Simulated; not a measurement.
**CHGeP (triplet): one geometry, many settings at a displaced geometry (v2)**

What do other methods and options give for CHGeP (triplet) at this geometry, and how long do they take?

The runs use an electronic-structure code, Gaussian basis; the settings change from run to run.

27 further runs of the same task are left out: 10 that didn't finish, 17 set aside as unsound or not needed.

**1. The system**

The geometry is a PBE0/def2-TZVP stationary point (not a proven minimum) with its atoms shifted at random (size 0.100 Å). No spin-orbit coupling is included. The filled d shell of Ge may be among the frozen orbitals whatever the setting's name suggests; the logs give the count.

4 atoms, charge 0, spin multiplicity 3.

Atoms are counted from 1 here; the program's logs count them from 0.

Bond lengths: Ge1–C2 1.823 Å, Ge1–H4 1.491 Å, C2–P3 1.581 Å. Angles: C2–Ge1–H4 123.2°, Ge1–C2–P3 168.1°.

As a file:

```
Ge    0.06456   -0.33873    1.06856
C    -0.10026   -0.19133   -0.74083
P    -0.02370   -0.30504   -2.31603
H     0.05940    0.83510    1.98830
```

**2. MP2 on UHF/cc-pVDZ**

Contents of in.yaml:

```yaml
crystal:
  periodic: [false, false, false]
  atoms:
    - {symbol: Ge, position_ang: [0.064563, -0.338731, 1.068562]}
    - {symbol: C, position_ang: [-0.100261, -0.191330, -0.740828]}
    - {symbol: P, position_ang: [-0.023698, -0.305039, -2.316032]}
    - {symbol: H, position_ang: [0.059396, 0.835100, 1.988298]}
basis:
  gaussian: {orbitals: cc-pVDZ}
magnetization: {spin_polarized: true, initial_magnetization: 2}
correlation: {method: mp2, electrons: outside_noble_gas}
scf: {lower_state_search: light}
output: {forces: true}
```

Started as:

```console
dft run in.yaml --threads 1 --pin off --events-out ev --progress --plain --max-ram 2393MiB
```

Output:

```text
Functional definition: HF
  name "HF"
  cite "Fock, Z. Phys. 61, 126 (1930) doi:10.1007/BF01340294"
  parent pbe
  exchange = exact_x
  correlation = 0
696 factors; integrals over basis functions are off by at most 1.2e-3 eV
mean field evaluation 1: about -66785.5517 eV, gradient 1.5e1 eV
mean field evaluation 2: about -66785.5584 eV, gradient 1.5e1 eV
mean field evaluation 4: about -66787.7795 eV, gradient 3.6e0 eV
mean field evaluation 8: about -66788.4188 eV, gradient 8.8e-1 eV
mean field evaluation 16: about -66782.7607 eV, gradient 1.2e1 eV
mean field evaluation 32: about -66787.4499 eV, gradient 3.0e0 eV
mean field evaluation 64: about -66788.5002 eV, gradient 1.8e-1 eV
mean field -66788.51030698 eV, -2454.4324829033 hartree, gradient 7.8e-6 eV, S^2 2.629365; 3 other end points of the search recorded, 0 dependent functions left out
20 core orbitals not correlated: weight in the atoms' cores, before any rotation towards them, 0.999 or more for the frozen orbitals, at most 0.001 for the correlated occupied ones
reference -66788.51030698 eV, -2454.4324829033 hartree; 8, 6 occupied and 36, 38 virtual orbitals, 696 factors
second order -7.01749699 eV of doubles, -0.00000000 eV of singles
the calculation of the forces begins
Total energy: -66795.52780397 eV, -2454.6903711609 hartree
Atom 0 at     0.064563    -0.338731     1.068562 Å, force    -0.025295    -0.792628     0.127512 eV/Å
Atom 1 at    -0.100261    -0.191330    -0.740828 Å, force     0.289839    -0.062188    -2.218724 eV/Å
Atom 2 at    -0.023698    -0.305039    -2.316032 Å, force    -0.230186     0.134756     1.586643 eV/Å
Atom 3 at     0.059396     0.835100     1.988298 Å, force    -0.034358     0.720060     0.504569 eV/Å
Dipole moment:     0.048953    -0.027478     0.140001 e Å
```

Wall time 8.5 s (1 thread of Arm Neoverse N1, shared host).

From the report: ⟨S²⟩ of the determinant 2.629 (pure triplet: 2.00). The determinant is far from a pure spin state, so its energy mixes those of several spin states (harmless only where they are near-degenerate, as at dissociation).

**3. BCCD(T)/cc-pVDZ**

Changes to in.yaml since step 2:

```diff
@@ -10,4 +10,3 @@
 magnetization: {spin_polarized: true, initial_magnetization: 2}
-correlation: {method: mp2, electrons: outside_noble_gas}
-scf: {lower_state_search: light}
-output: {forces: true}
+hamiltonian: {xc: {name: PBE}}
+correlation: {method: bccd_t, electrons: outside_noble_gas, diis_vectors: 2}
```

Launched as before.

Output:

```text
Functional definition: PBE
  name "PBE"
  cite "Perdew, Burke & Ernzerhof, Phys. Rev. Lett. 77, 3865 (1996) doi:10.1103/PhysRevLett.77.3865"
  parent pbe
  parameter kappa = 0.804
  parameter beta = 0.06672455060314922
  exchange = pbe_x(kappa = kappa, mu = beta*pi^2/3)
  correlation = pbe_c(beta = beta)
696 factors; integrals over basis functions are off by at most 1.2e-3 eV
mean field evaluation 1: about -66830.1099 eV, gradient 4.7e1 eV
mean field evaluation 2: about -66830.1091 eV, gradient 4.7e1 eV
mean field evaluation 4: about -66839.9159 eV, gradient 1.6e1 eV
mean field evaluation 8: about -66841.7090 eV, gradient 4.7e-1 eV
mean field evaluation 16: about -66841.7110 eV, gradient 2.8e-4 eV
mean field evaluation 32: about -66832.1693 eV, gradient 2.2e1 eV
mean field -66841.71103408 eV, -2456.3875735636 hartree, gradient 2.6e-6 eV, S^2 2.019269; 0 other end points of the search recorded, 0 dependent functions left out
20 core orbitals not correlated: weight in the atoms' cores, before any rotation towards them, 0.999 or more for the frozen orbitals, at most 0.001 for the correlated occupied ones
reference -66786.90532377 eV, -2454.3735008582 hartree; 8, 6 occupied and 36, 38 virtual orbitals, 696 factors
second order -9.01797183 eV of doubles, -0.55595225 eV of singles
cycle   1  -9.15882433 eV  change    4.1e-1 eV  update   1.2e-1
cycle   2  -9.56524839 eV  change   -4.1e-1 eV  update   4.8e-2
cycle   3  -9.66739793 eV  change   -1.0e-1 eV  update   2.2e-2
cycle   4  -9.66714746 eV  change    2.5e-4 eV  update   1.4e-2
cycle   5  -9.69921000 eV  change   -3.2e-2 eV  update   8.7e-3
cycle   6  -9.68606740 eV  change    1.3e-2 eV  update   4.7e-3
cycle   7  -9.68664624 eV  change   -5.8e-4 eV  update   3.2e-3
cycle   8  -9.68224690 eV  change    4.4e-3 eV  update   1.9e-3
cycle   9  -9.68131504 eV  change    9.3e-4 eV  update   1.3e-3
cycle  10  -9.68077812 eV  change    5.4e-4 eV  update   8.6e-4
cycle  11  -9.68024308 eV  change    5.4e-4 eV  update   5.7e-4
cycle  12  -9.68028406 eV  change   -4.1e-5 eV  update   3.8e-4
cycle  13  -9.68022924 eV  change    5.5e-5 eV  update   2.7e-4
cycle  14  -9.68027419 eV  change   -4.5e-5 eV  update   1.9e-4
cycle  15  -9.68034449 eV  change   -7.0e-5 eV  update   1.4e-4
cycle  16  -9.68037466 eV  change   -3.0e-5 eV  update   1.1e-4
cycle  17  -9.68042480 eV  change   -5.0e-5 eV  update   8.6e-5
cycle  18  -9.68044286 eV  change   -1.8e-5 eV  update   6.8e-5
cycle  19  -9.68046989 eV  change   -2.7e-5 eV  update   5.0e-5
cycle  20  -9.68046886 eV  change    1.0e-6 eV  update   3.6e-5
cycle  21  -9.68047339 eV  change   -4.5e-6 eV  update   2.6e-5
cycle  22  -9.68046752 eV  change    5.9e-6 eV  update   1.8e-5
cycle  23  -9.68046631 eV  change    1.2e-6 eV  update   1.3e-5
perturbative correction -0.51086236 eV, -0.0187738454 hartree
Total energy: -66797.09665244 eV, -2454.7480252788 hartree
```

It took 12 s on 1 thread of Arm Neoverse N1, shared host.

From the report: ⟨S²⟩ of the determinant 2.019 (pure triplet: 2.00); correlation -10.1913 eV; largest double amplitude 0.07.

**4. BCCD/6-31G**

Changes to in.yaml since step 3:

```diff
@@ -8,5 +8,6 @@
 basis:
-  gaussian: {orbitals: cc-pVDZ}
+  gaussian: {orbitals: 6-31G}
 magnetization: {spin_polarized: true, initial_magnetization: 2}
-hamiltonian: {xc: {name: PBE}}
-correlation: {method: bccd_t, electrons: outside_noble_gas, diis_vectors: 2}
+hamiltonian: {xc: {name: r2SCAN}}
+correlation: {method: bccd, electrons: outside_noble_gas}
+accuracy: high
```

Same command.

Output:

```text
Functional definition: r2SCAN
  name "r2SCAN"
  cite "Furness, Kaplan, Ning, Perdew & Sun, J. Phys. Chem. Lett. 11, 8208 (2020) doi:10.1021/acs.jpclett.0c02405"
  cite "Furness, Kaplan, Ning, Perdew & Sun, J. Phys. Chem. Lett. 11, 9248 (2020) doi:10.1021/acs.jpclett.0c03077"
  parent r2scan
  parameter k0 = 0.174
  parameter k1 = 0.065
  parameter a1 = 4.9479
  exchange = r2scan_x(k0 = k0, k1 = k1, a1 = a1)
  correlation = r2scan_c
1000 factors; integrals over basis functions are off by at most 4.8e-9 eV
mean field evaluation 1: about -66836.4781 eV, gradient 3.7e1 eV
mean field evaluation 2: about -66836.4785 eV, gradient 3.8e1 eV
mean field evaluation 4: about -66841.4358 eV, gradient 1.9e1 eV
mean field evaluation 8: about -66843.9619 eV, gradient 2.7e-1 eV
mean field evaluation 16: about -66843.9643 eV, gradient 1.1e-3 eV
mean field evaluation 32: about -66826.4364 eV, gradient 1.6e1 eV
mean field -66843.96427871 eV, -2456.4703787762 hartree, gradient 2.1e-8 eV, S^2 2.048973; 0 other end points of the search recorded, 0 dependent functions left out
20 core orbitals not correlated: weight in the atoms' cores, before any rotation towards them, 0.995 or more for the frozen orbitals, at most 0.001 for the correlated occupied ones
reference -66777.39913541 eV, -2454.0241548796 hartree; 8, 6 occupied and 25, 27 virtual orbitals, 1000 factors
second order -5.62657830 eV of doubles, -0.36417141 eV of singles
cycle   1  -5.62075682 eV  change    3.6e-1 eV  update   1.1e-1
cycle   2  -5.91149734 eV  change   -2.9e-1 eV  update   4.4e-2
cycle   3  -6.00840415 eV  change   -9.7e-2 eV  update   2.6e-2
cycle   4  -6.04493161 eV  change   -3.7e-2 eV  update   1.5e-2
cycle   5  -6.05142006 eV  change   -6.5e-3 eV  update   8.4e-3
cycle   6  -6.04889876 eV  change    2.5e-3 eV  update   4.1e-3
cycle   7  -6.04721796 eV  change    1.7e-3 eV  update   2.2e-3
cycle   8  -6.04709525 eV  change    1.2e-4 eV  update   9.8e-4
cycle   9  -6.04650613 eV  change    5.9e-4 eV  update   4.4e-4
cycle  10  -6.04623362 eV  change    2.7e-4 eV  update   2.3e-4
cycle  11  -6.04627376 eV  change   -4.0e-5 eV  update   1.3e-4
cycle  12  -6.04613609 eV  change    1.4e-4 eV  update   6.5e-5
cycle  13  -6.04617376 eV  change   -3.8e-5 eV  update   3.6e-5
cycle  14  -6.04617441 eV  change   -6.4e-7 eV  update   1.7e-5
cycle  15  -6.04615316 eV  change    2.1e-5 eV  update   8.8e-6
cycle  16  -6.04615092 eV  change    2.2e-6 eV  update   4.6e-6
cycle  17  -6.04614256 eV  change    8.4e-6 eV  update   2.5e-6
cycle  18  -6.04614204 eV  change    5.2e-7 eV  update   1.0e-6
cycle  19  -6.04614220 eV  change   -1.6e-7 eV  update   4.7e-7
cycle  20  -6.04614204 eV  change    1.6e-7 eV  update   2.0e-7
cycle  21  -6.04614214 eV  change   -9.3e-8 eV  update   7.4e-8
cycle  22  -6.04614216 eV  change   -2.5e-8 eV  update   3.7e-8
cycle  23  -6.04614226 eV  change   -9.9e-8 eV  update   1.2e-7
cycle  24  -6.04614223 eV  change    2.7e-8 eV  update   4.5e-8
cycle  25  -6.04614224 eV  change   -5.6e-9 eV  update   1.7e-8
cycle  26  -6.04614224 eV  change  -9.6e-10 eV  update   7.2e-9
cycle  27  -6.04614224 eV  change   -2.5e-9 eV  update   3.3e-9
cycle  28  -6.04614224 eV  change  -6.8e-10 eV  update   1.7e-9
Total energy: -66783.44527766 eV, -2454.2463465089 hartree
```

It took 33 s on 1 thread of Arm Neoverse N1, shared host; peak memory 0.3 GiB.

From the report: ⟨S²⟩ of the determinant 2.049 (pure triplet: 2.00); correlation -6.0461 eV; largest double amplitude 0.07.

**5. BCCD on UHF/STO-3G**

Changes to in.yaml since step 4:

```diff
@@ -8,6 +8,5 @@
 basis:
-  gaussian: {orbitals: 6-31G}
+  gaussian: {orbitals: STO-3G}
 magnetization: {spin_polarized: true, initial_magnetization: 2}
-hamiltonian: {xc: {name: r2SCAN}}
 correlation: {method: bccd, electrons: outside_noble_gas}
-accuracy: high
+scf: {omitted_lower_state_checks: [cluster_reference]}
```

The command is unchanged.

Output:

```text
Functional definition: HF
  name "HF"
  cite "Fock, Z. Phys. 61, 126 (1930) doi:10.1007/BF01340294"
  parent pbe
  exchange = exact_x
  correlation = 0
these checks for a lower state are left out or cut short: cluster_reference
350 factors; integrals over basis functions are off by at most 2.0e-5 eV
mean field evaluation 1: about -66027.0791 eV, gradient 7.4e0 eV
mean field evaluation 2: about -66027.1022 eV, gradient 7.3e0 eV
mean field evaluation 4: about -66028.7101 eV, gradient 3.7e0 eV
mean field evaluation 8: about -66029.8838 eV, gradient 3.0e-1 eV
mean field evaluation 16: about -66023.6556 eV, gradient 1.2e1 eV
mean field evaluation 32: about -66028.5572 eV, gradient 4.4e-1 eV
mean field -66029.87880588 eV, -2426.5532894566 hartree, gradient 1.1e-6 eV, S^2 2.906167; 2 other end points of the search recorded, 0 dependent functions left out
20 core orbitals not correlated, not the lowest: weight in the atoms' cores, before any rotation towards them, 0.695 or more for the frozen orbitals, at most 0.393 for the correlated occupied ones
reference -66029.87880588 eV, -2426.5532894566 hartree; 8, 6 occupied and 5, 7 virtual orbitals, 350 factors
second order -2.29106539 eV of doubles, -0.00000000 eV of singles
cycle   1  -2.77114889 eV  change   -4.8e-1 eV  update   1.1e-1
cycle   2  -3.57476445 eV  change   -8.0e-1 eV  update   8.2e-2
cycle   3  -3.91113877 eV  change   -3.4e-1 eV  update   5.7e-2
cycle   4  -3.80423723 eV  change    1.1e-1 eV  update   4.0e-2
cycle   5  -4.02084474 eV  change   -2.2e-1 eV  update   1.6e-2
cycle   6  -3.89845302 eV  change    1.2e-1 eV  update   1.3e-2
cycle   7  -3.90771519 eV  change   -9.3e-3 eV  update   4.7e-3
cycle   8  -3.88178374 eV  change    2.6e-2 eV  update   2.9e-3
cycle   9  -3.89367002 eV  change   -1.2e-2 eV  update   1.5e-3
cycle  10  -3.88577059 eV  change    7.9e-3 eV  update   9.9e-4
cycle  11  -3.88798704 eV  change   -2.2e-3 eV  update   5.4e-4
cycle  12  -3.88787393 eV  change    1.1e-4 eV  update   2.6e-4
cycle  13  -3.88792322 eV  change   -4.9e-5 eV  update   1.2e-4
cycle  14  -3.88771547 eV  change    2.1e-4 eV  update   6.0e-5
cycle  15  -3.88761642 eV  change    9.9e-5 eV  update   3.2e-5
cycle  16  -3.88758894 eV  change    2.7e-5 eV  update   1.6e-5
cycle  17  -3.88758365 eV  change    5.3e-6 eV  update   5.6e-6
WARN: the results are in doubt because among natural orbitals full CI differs from the method by -0.088 eV
Total energy: -66033.76638953 eV, -2426.6961555207 hartree
In doubt: among natural orbitals full CI differs from the method by -0.088 eV
Checks for a lower state left out: cluster_reference
```

It took 1.3 s on 1 thread of Arm Neoverse N1, shared host.

From the report: ⟨S²⟩ of the determinant 2.906 (pure triplet: 2.00); correlation -3.8876 eV; largest double amplitude 0.13. The determinant is far from a pure spin state, so its energy mixes those of several spin states (harmless only where they are near-degenerate, as at dissociation). The program marks this result as in doubt; its last lines say why.

**6. CCSD/cc-pVDZ**

Contents of in.yaml:

```yaml
crystal:
  periodic: [false, false, false]
  atoms:
    - {symbol: Ge, position_ang: [0.064563, -0.338731, 1.068562]}
    - {symbol: C, position_ang: [-0.100261, -0.191330, -0.740828]}
    - {symbol: P, position_ang: [-0.023698, -0.305039, -2.316032]}
    - {symbol: H, position_ang: [0.059396, 0.835100, 1.988298]}
basis:
  gaussian: {orbitals: cc-pVDZ}
magnetization: {spin_polarized: false, initial_magnetization: 2}
hamiltonian: {xc: {name: PBE0}}
correlation: {method: ccsd, electrons: outside_noble_gas}
scf: {lower_state_search: off}
```

Launched as before.

Output:

```text
Functional definition: PBE0
  name "PBE0"
  cite "Adamo & Barone, J. Chem. Phys. 110, 6158 (1999) doi:10.1063/1.478522"
  cite "Perdew, Burke & Ernzerhof, Phys. Rev. Lett. 77, 3865 (1996) doi:10.1103/PhysRevLett.77.3865"
  parent pbe
  parameter a = 0.25
  parameter kappa = 0.804
  parameter beta = 0.06672455060314922
  exchange = (1 - a)*pbe_x(kappa = kappa, mu = beta*pi^2/3) + a*exact_x
  correlation = pbe_c(beta = beta)
these checks for a lower state are left out or cut short: stability, starts, cluster_reference, orbital_swaps, neighbouring_geometries, increment
696 factors; integrals over basis functions are off by at most 1.2e-3 eV
mean field evaluation 1: about -66837.3041 eV, gradient 4.8e1 eV
mean field evaluation 2: about -66837.3786 eV, gradient 4.8e1 eV
mean field evaluation 4: about -66842.3785 eV, gradient 1.4e1 eV
mean field evaluation 8: about -66843.7261 eV, gradient 1.5e0 eV
mean field evaluation 16: about -66843.7596 eV, gradient 8.7e-3 eV
mean field -66843.75958386 eV, -2456.4628563795 hartree, gradient 6.5e-6 eV, S^2 2.000000; 0 other end points of the search recorded, 0 dependent functions left out
20 core orbitals not correlated: weight in the atoms' cores, before any rotation towards them, 0.999 or more for the frozen orbitals, at most 0.001 for the correlated occupied ones
reference -66787.20275896 eV, -2454.3844313997 hartree; 8, 6 occupied and 36, 38 virtual orbitals, 696 factors
second order -8.98432688 eV of doubles, -0.38768633 eV of singles
cycle   1  -8.96994655 eV  change    4.0e-1 eV  update   1.2e-1
cycle   2  -9.40352468 eV  change   -4.3e-1 eV  update   4.4e-2
cycle   3  -9.51665157 eV  change   -1.1e-1 eV  update   1.9e-2
cycle   4  -9.53000571 eV  change   -1.3e-2 eV  update   8.0e-3
cycle   5  -9.53371712 eV  change   -3.7e-3 eV  update   4.2e-3
cycle   6  -9.53291963 eV  change    8.0e-4 eV  update   2.0e-3
cycle   7  -9.53374095 eV  change   -8.2e-4 eV  update   9.2e-4
cycle   8  -9.53410686 eV  change   -3.7e-4 eV  update   4.3e-4
cycle   9  -9.53386826 eV  change    2.4e-4 eV  update   2.0e-4
cycle  10  -9.53391261 eV  change   -4.4e-5 eV  update   1.1e-4
cycle  11  -9.53395069 eV  change   -3.8e-5 eV  update   4.8e-5
cycle  12  -9.53392205 eV  change    2.9e-5 eV  update   2.1e-5
cycle  13  -9.53394050 eV  change   -1.8e-5 eV  update   8.8e-6
cycle  14  -9.53393223 eV  change    8.3e-6 eV  update   4.1e-6
Total energy: -66796.73669118 eV, -2454.7347969467 hartree
Checks for a lower state left out: stability, starts, cluster_reference, orbital_swaps, neighbouring_geometries, increment
```

Run time: 6.5 s. Hardware: 1 thread of Arm Neoverse N1, shared host.

From the report: correlation -9.5339 eV; T1 0.030; largest double amplitude 0.08. The orbitals are Kohn-Sham ones, so correlation energy and T1 don't compare with those on Hartree-Fock orbitals.

**7. CCSD on ROHF/cc-pVDZ**

Changes to in.yaml since step 6:

```diff
@@ -10,4 +10,4 @@
 magnetization: {spin_polarized: false, initial_magnetization: 2}
-hamiltonian: {xc: {name: PBE0}}
-correlation: {method: ccsd, electrons: outside_noble_gas}
+correlation: {method: ccsd, electrons: valence}
 scf: {lower_state_search: off}
+output: {forces: true}
```

The command is unchanged.

Output:

```text
Functional definition: HF
  name "HF"
  cite "Fock, Z. Phys. 61, 126 (1930) doi:10.1007/BF01340294"
  parent pbe
  exchange = exact_x
  correlation = 0
these checks for a lower state are left out or cut short: starts, cluster_reference, orbital_swaps, neighbouring_geometries, increment
696 factors; integrals over basis functions are off by at most 1.2e-3 eV
mean field evaluation 1: about -66785.7192 eV, gradient 1.9e1 eV
mean field evaluation 2: about -66785.7256 eV, gradient 1.9e1 eV
mean field evaluation 4: about -66787.5768 eV, gradient 3.4e0 eV
mean field evaluation 8: about -66787.8621 eV, gradient 1.1e-1 eV
mean field -66787.86263838 eV, -2454.4086815213 hartree, gradient 3.1e-6 eV, S^2 2.000000; 0 other end points of the search recorded, 0 dependent functions left out
15 core orbitals not correlated: weight in the atoms' cores, before any rotation towards them, 1.000 or more for the frozen orbitals, at most 0.000 for the correlated occupied ones
reference -66787.86263838 eV, -2454.4086815213 hartree; 13, 11 occupied and 36, 38 virtual orbitals, 696 factors
second order -8.94462910 eV of doubles, -0.06180253 eV of singles
cycle   1  -9.02218663 eV  change   -1.3e-2 eV  update   1.1e-1
cycle   2  -9.45393250 eV  change   -4.3e-1 eV  update   4.4e-2
cycle   3  -9.58552737 eV  change   -1.3e-1 eV  update   2.5e-2
cycle   4  -9.60749854 eV  change   -2.2e-2 eV  update   1.3e-2
cycle   5  -9.61049054 eV  change   -3.0e-3 eV  update   7.0e-3
cycle   6  -9.61267302 eV  change   -2.2e-3 eV  update   3.9e-3
cycle   7  -9.61471266 eV  change   -2.0e-3 eV  update   1.4e-3
cycle   8  -9.61461405 eV  change    9.9e-5 eV  update   5.2e-4
cycle   9  -9.61445232 eV  change    1.6e-4 eV  update   2.5e-4
cycle  10  -9.61452889 eV  change   -7.7e-5 eV  update   1.2e-4
cycle  11  -9.61457905 eV  change   -5.0e-5 eV  update   5.7e-5
cycle  12  -9.61456236 eV  change    1.7e-5 eV  update   2.4e-5
cycle  13  -9.61457548 eV  change   -1.3e-5 eV  update   1.1e-5
cycle  14  -9.61456448 eV  change    1.1e-5 eV  update   4.8e-6
cycle  15  -9.61456688 eV  change   -2.4e-6 eV  update   2.3e-6
cycle  16  -9.61456648 eV  change    3.9e-7 eV  update   1.0e-6
the calculation of the forces begins
Total energy: -66797.47720487 eV, -2454.7620103227 hartree
Atom 0 at     0.064563    -0.338731     1.068562 Å, force     0.016870    -0.812690     0.545385 eV/Å
Atom 1 at    -0.100261    -0.191330    -0.740828 Å, force     0.129037     0.088234    -0.609000 eV/Å
Atom 2 at    -0.023698    -0.305039    -2.316032 Å, force    -0.116864     0.008697    -0.424787 eV/Å
Atom 3 at     0.059396     0.835100     1.988298 Å, force    -0.029043     0.715758     0.488401 eV/Å
Dipole moment:     0.038934    -0.015205     0.139000 e Å
Checks for a lower state left out: starts, cluster_reference, orbital_swaps, neighbouring_geometries, increment
```

It took 25 s on 1 thread of Arm Neoverse N1, shared host.

From the report: correlation -9.6146 eV; T1 0.028; largest double amplitude 0.08.

[end of part 1 of 2]
